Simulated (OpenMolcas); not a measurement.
# Fe³⁺ among point charges: CASSCF and CASPT2 levels and susceptibility, part 2 of 2

Aim: the splitting of the states of Fe³⁺ in the field of 4 point charges, its lowest levels with spin-orbit coupling and its magnetic susceptibility.

OpenMolcas 26.06; ANO-RCC-VDZP, DKH2, active space 5 electrons in 5 orbitals (3d), orbitals: per spin and parity. Surroundings: 4 point charges of -2 e arranged as a square (D4h), 1.9 Å from the ion. The steps go on from the part before.

## Step 7: CASPT2: IPEA 0.25, imaginary shift 0.1 (closed shells correlated: 3s 3p)

Contents of a.inp:

```
>>> COPY JOB001 $Project.JobIph
&CASPT2
Multistate=1 1
Frozen=2 3
IPEA=0.25
Imaginary=0.1
MaxIter=60
WThr=0.0 0.3 0.05
PrWF=0.5
NoMix
>>> COPY JOB002 $Project.JobIph
&CASPT2
Multistate=24 1 2 3 4 5 6 7 8 9 10 11 12 13 14 15 16 17 18 19 20 21 22
23 24
NoMult
Frozen=2 3
IPEA=0.25
Imaginary=0.1
MaxIter=60
WThr=0.0 0.3 0.05
PrWF=0.5
NoMix
>>> COPY JOB003 $Project.JobIph
&CASPT2
Multistate=75 1 2 3 4 5 6 7 8 9 10 11 12 13 14 15 16 17 18 19 20 21 22
23 24 25 26 27 28 29 30 31 32 33 34 35 36 37 38 39 40 41 42 43 44 45 46
47 48 49 50 51 52 53 54 55 56 57 58 59 60 61 62 63 64 65 66 67 68 69 70
71 72 73 74 75
NoMult
Frozen=2 3
IPEA=0.25
Imaginary=0.1
MaxIter=60
WThr=0.0 0.3 0.05
PrWF=0.5
NoMix
```

Output:

```text
Orbital specifications:
      -----------------------

      Symmetry species                           1   2
                                                ag  au
      Frozen orbitals                            2   3
      Inactive orbitals                          1   3
      Active orbitals                            5   0
      Secondary orbitals                         7  13
      Deleted orbitals                           0   0
      Number of basis functions                 15  19
Type of calculation                        SS-CASPT2
      Fock operator                              state-specific
      IPEA shift                                 0.25
      Real shift                                 0.00
      Imaginary shift                            0.10
      The input orbitals will be transformed to quasi-canonical
Reference energy:       -1276.1749788366
      E2 (Non-variational):      -0.2651980665
      Shift correction:          -0.0000830223
      E2 (Variational):          -0.2652810889
      Total energy:           -1276.4402599255
      Residual norm:              0.0000006332
      Reference weight:           0.96026
      Contributions to the CASPT2 correlation energy
      Active & Virtual Only:         -0.0527822279
      One Inactive Excited:          -0.1362326031
      Two Inactive Excited:          -0.0761832356
::    CASPT2 Root  1     Total energy:  -1276.44025993
Orbital specifications:
      -----------------------

      Symmetry species                           1   2
                                                ag  au
      Frozen orbitals                            2   3
      Inactive orbitals                          1   3
      Active orbitals                            5   0
      Secondary orbitals                         7  13
      Deleted orbitals                           0   0
      Number of basis functions                 15  19
Type of calculation                        SS-CASPT2
      Fock operator                              state-specific
      IPEA shift                                 0.25
      Real shift                                 0.00
      Imaginary shift                            0.10
      The input orbitals will be transformed to quasi-canonical
Reference energy:       -1276.0306485451
      E2 (Non-variational):      -0.2832796656
      Shift correction:          -0.0001062124
      E2 (Variational):          -0.2833858780
      Total energy:           -1276.3140344231
      Residual norm:              0.0000004423
      Reference weight:           0.95534
      Contributions to the CASPT2 correlation energy
      Active & Virtual Only:         -0.0619416288
      One Inactive Excited:          -0.1429939249
      Two Inactive Excited:          -0.0783441118
Reference energy:       -1276.0264887721
      E2 (Non-variational):      -0.2797036416
      Shift correction:          -0.0001093922
      E2 (Variational):          -0.2798130339
      Total energy:           -1276.3063018060
      Residual norm:              0.0000001006
      Reference weight:           0.95654
      Contributions to the CASPT2 correlation energy
      Active & Virtual Only:         -0.0596840454
      One Inactive Excited:          -0.1418097576
      Two Inactive Excited:          -0.0782098386
::    CASPT2 Root  1     Total energy:  -1276.31403442
::    CASPT2 Root  2     Total energy:  -1276.30630181
::    CASPT2 Root  3     Total energy:  -1276.30630181
::    CASPT2 Root  4     Total energy:  -1276.30195458
::    CASPT2 Root  5     Total energy:  -1276.29340711
::    CASPT2 Root  6     Total energy:  -1276.29340712
::    CASPT2 Root  7     Total energy:  -1276.28699539
::    CASPT2 Root  8     Total energy:  -1276.28667451
::    CASPT2 Root  9     Total energy:  -1276.28858044
::    CASPT2 Root 10     Total energy:  -1276.28858045
::    CASPT2 Root 11     Total energy:  -1276.27922006
::    CASPT2 Root 12     Total energy:  -1276.27062316
::    CASPT2 Root 13     Total energy:  -1276.26854991
::    CASPT2 Root 14     Total energy:  -1276.25008511
::    CASPT2 Root 15     Total energy:  -1276.24794951
::    CASPT2 Root 16     Total energy:  -1276.23408951
::    CASPT2 Root 17     Total energy:  -1276.23408950
::    CASPT2 Root 18     Total energy:  -1276.18410157
::    CASPT2 Root 19     Total energy:  -1276.16674495
::    CASPT2 Root 20     Total energy:  -1276.16674494
::    CASPT2 Root 21     Total energy:  -1276.14989178
::    CASPT2 Root 22     Total energy:  -1276.14646852
::    CASPT2 Root 23     Total energy:  -1276.14646852
::    CASPT2 Root 24     Total energy:  -1276.12757215
Orbital specifications:
      -----------------------

      Symmetry species                           1   2
                                                ag  au
      Frozen orbitals                            2   3
      Inactive orbitals                          1   3
      Active orbitals                            5   0
      Secondary orbitals                         7  13
      Deleted orbitals                           0   0
      Number of basis functions                 15  19
Type of calculation                        SS-CASPT2
      Fock operator                              state-specific
      IPEA shift                                 0.25
      Real shift                                 0.00
      Imaginary shift                            0.10
      The input orbitals will be transformed to quasi-canonical
Reference energy:       -1275.9503828542
      E2 (Non-variational):      -0.2804100421
      Shift correction:          -0.0001119462
      E2 (Variational):          -0.2805219882
      Total energy:           -1276.2309048424
      Residual norm:              0.0000004927
      Reference weight:           0.95616
      Contributions to the CASPT2 correlation energy
      Active & Virtual Only:         -0.0576388247
      One Inactive Excited:          -0.1512325826
      Two Inactive Excited:          -0.0715386348
Reference energy:       -1275.9503828542
      E2 (Non-variational):      -0.2804100403
      Shift correction:          -0.0001119462
      E2 (Variational):          -0.2805219864
      Total energy:           -1276.2309048406
      Residual norm:              0.0000004927
      Reference weight:           0.95616
      Contributions to the CASPT2 correlation energy
      Active & Virtual Only:         -0.0576388229
      One Inactive Excited:          -0.1512325826
      Two Inactive Excited:          -0.0715386348
::    CASPT2 Root  1     Total energy:  -1276.23090484
::    CASPT2 Root  2     Total energy:  -1276.23090484
::    CASPT2 Root  3     Total energy:  -1276.22971812
::    CASPT2 Root  4     Total energy:  -1276.23344325
::    CASPT2 Root  5     Total energy:  -1276.23092664
::    CASPT2 Root  6     Total energy:  -1276.22595731
::    CASPT2 Root  7     Total energy:  -1276.22595731
::    CASPT2 Root  8     Total energy:  -1276.22437846
::    CASPT2 Root  9     Total energy:  -1276.22363654
::    CASPT2 Root 10     Total energy:  -1276.22012755
::    CASPT2 Root 11     Total energy:  -1276.22012754
::    CASPT2 Root 12     Total energy:  -1276.21804267
::    CASPT2 Root 13     Total energy:  -1276.21582510
::    CASPT2 Root 14     Total energy:  -1276.21867279
::    CASPT2 Root 15     Total energy:  -1276.21635791
::    CASPT2 Root 16     Total energy:  -1276.22032923
::    CASPT2 Root 17     Total energy:  -1276.22032922
::    CASPT2 Root 18     Total energy:  -1276.21583778
::    CASPT2 Root 19     Total energy:  -1276.21297533
::    CASPT2 Root 20     Total energy:  -1276.21297534
::    CASPT2 Root 21     Total energy:  -1276.21010741
::    CASPT2 Root 22     Total energy:  -1276.20717035
::    CASPT2 Root 23     Total energy:  -1276.20717035
::    CASPT2 Root 24     Total energy:  -1276.20284971
::    CASPT2 Root 25     Total energy:  -1276.19934495
::    CASPT2 Root 26     Total energy:  -1276.19575094
::    CASPT2 Root 27     Total energy:  -1276.20015889
::    CASPT2 Root 28     Total energy:  -1276.19513966
::    CASPT2 Root 29     Total energy:  -1276.19513966
::    CASPT2 Root 30     Total energy:  -1276.18711215
```

This run: 6.4 s of run time, 1 thread, shared host.

SS-CASPT2: lowest energy less the reference's lowest, -0.2653 hartree; reference weights 0.949 to 0.960.

States without spin-orbit coupling:

```csv
state,degeneracy,E (cm-1),free-ion L (%)
6A1,1,0,S (100)
4B1,1,27703,G (68)
4E,2,29400,G (75)
4B2,1,30355,G (80)
4E,2,32230,G (81)
4E,2,33290,P (43)
4A2,1,33638,G (82)
4A1,1,33708,G (100)
4A1,1,35344,G (100)
4B1,1,37231,D (70)
4B2,1,37686,D (78)
4A2,1,41739,P (82)
4A1,1,42207,D (100)
4E,2,45249,D (44)
2A1,1,45391,I (77)
2A2,1,45943,I (74)
2E,2,45948,I (80)
2B2,1,46209,I (83)
2E,2,47034,I (89)
2A1,1,47381,I (86)
2B1,1,47543,I (93)
2E,2,48269,F (64)
2E,2,48313,I (87)
2B2,1,48633,D (51)
```

With spin-orbit coupling:

```csv
E (cm-1),Degeneracy,Label,2S+1,g
0,2,E1/2,6,2.00 6.01 6.01
0,2,E3/2,6,0.02 0.02 6.01
1,2,E3/2,6,0.02 0.02 10.01
27640,2,E1/2,4,0.00 0.00 5.02
27650,2,E3/2,4,1.66 4.58 4.58
29350,2,E3/2,4,0.60 0.60 1.14
29390,2,E1/2,4,0.70 0.70 9.43
29400,2,E3/2,4,0.22 0.22 2.55
29420,2,E1/2,4,0.64 0.64 5.98
30330,2,E3/2,4,2.34 4.17 4.17
30380,2,E1/2,4,0.01 0.01 6.98
31990,2,E1/2,4,0.24 0.24 6.05
32160,2,E1/2,4,0.44 0.44 1.43
32300,2,E3/2,4,0.15 0.15 2.99
32440,2,E3/2,4,0.21 0.21 7.29
32980,2,E1/2,4,0.67 0.67 4.26
33140,2,E1/2,4,0.31 0.51 0.51
33350,2,E3/2,4,0.14 0.14 3.72
33640,2,E3/2,4,0.37 0.37 4.20
33650,2,E3/2,4,0.54 0.54 6.17
33660,2,E1/2,4,1.86 3.79 3.79
33700,2,E1/2,4,2.04 4.21 4.21
33720,2,E3/2,4,0.05 0.05 6.07
35330,2,E3/2,4,0.00 0.00 6.21
```

Powder χT (cm³ K/mol): 4.38 at 2 K, 4.38 at 5 K, 4.38 at 10 K, 4.39 at 20 K, 4.39 at 50 K, 4.39 at 100 K, 4.39 at 150 K, 4.39 at 200 K, 4.39 at 250 K, 4.39 at 300 K.

## Step 8: The methods side by side

A. CASSCF
B. SS-CASPT2, IPEA 0.25, imaginary shift 0.1 (closed shells correlated: 3s 3p)

```csv
method,ground state,first gap with spin-orbit (cm-1),χT at 300 K
A,6A1,0.3,4.39
B,6A1,0.2,4.39
```

## Step 9: Results

This closing draws on all 2 parts.

| quantity | value |
| --- | --- |
| method | SS-CASPT2, IPEA 0.25, imaginary shift 0.1 (closed shells correlated: 3s 3p) |
| spin-free ground state | 6A1, 1-fold in its orbital part |
| lowest level | 2-fold E1/2, g = 2.00, 6.01, 6.01 |
| next level | 0.2 cm⁻¹ |
| χT at 300 K | 4.39 cm³ K/mol |
| effective moment at 300 K | 5.92 μB |

Cost by method:

```csv
method,time of its own steps,time with the reference
A. CASSCF,36 s,36 s
"B. SS-CASPT2, IPEA 0.25, imaginary shift 0.1, +3s 3p",6.4 s,42 s
```

Times are of one thread on a shared host.

In words: The spin-free ground state (6A1) comes to 100 % from free-ion S terms and keeps the highest spin of the shell. χT at 300 K is 4.39, against 4.39 cm³ K/mol for the spin alone, as a half-filled shell (L = 0) has no orbital moment. An active space of the d shell alone favours high spin; real ions in strong fields can be low spin. The field of point charges can differ much from that of real complexes. With metal d orbitals alone active, the gaps between spin states are rough; where two lie within a few thousand cm-1, their order is open. Point charges carry no covalency, so the field is a model and not that of real ligands.

Of two timed runs behind this, the shorter needed 6.4 s of wall time and the longer 36 s, on one thread (processor not recorded). Launch command: `OMP_NUM_THREADS=1 MOLCAS_MEM=1689 MOLCAS_PROJECT=a pymolcas a.inp > a.log`.
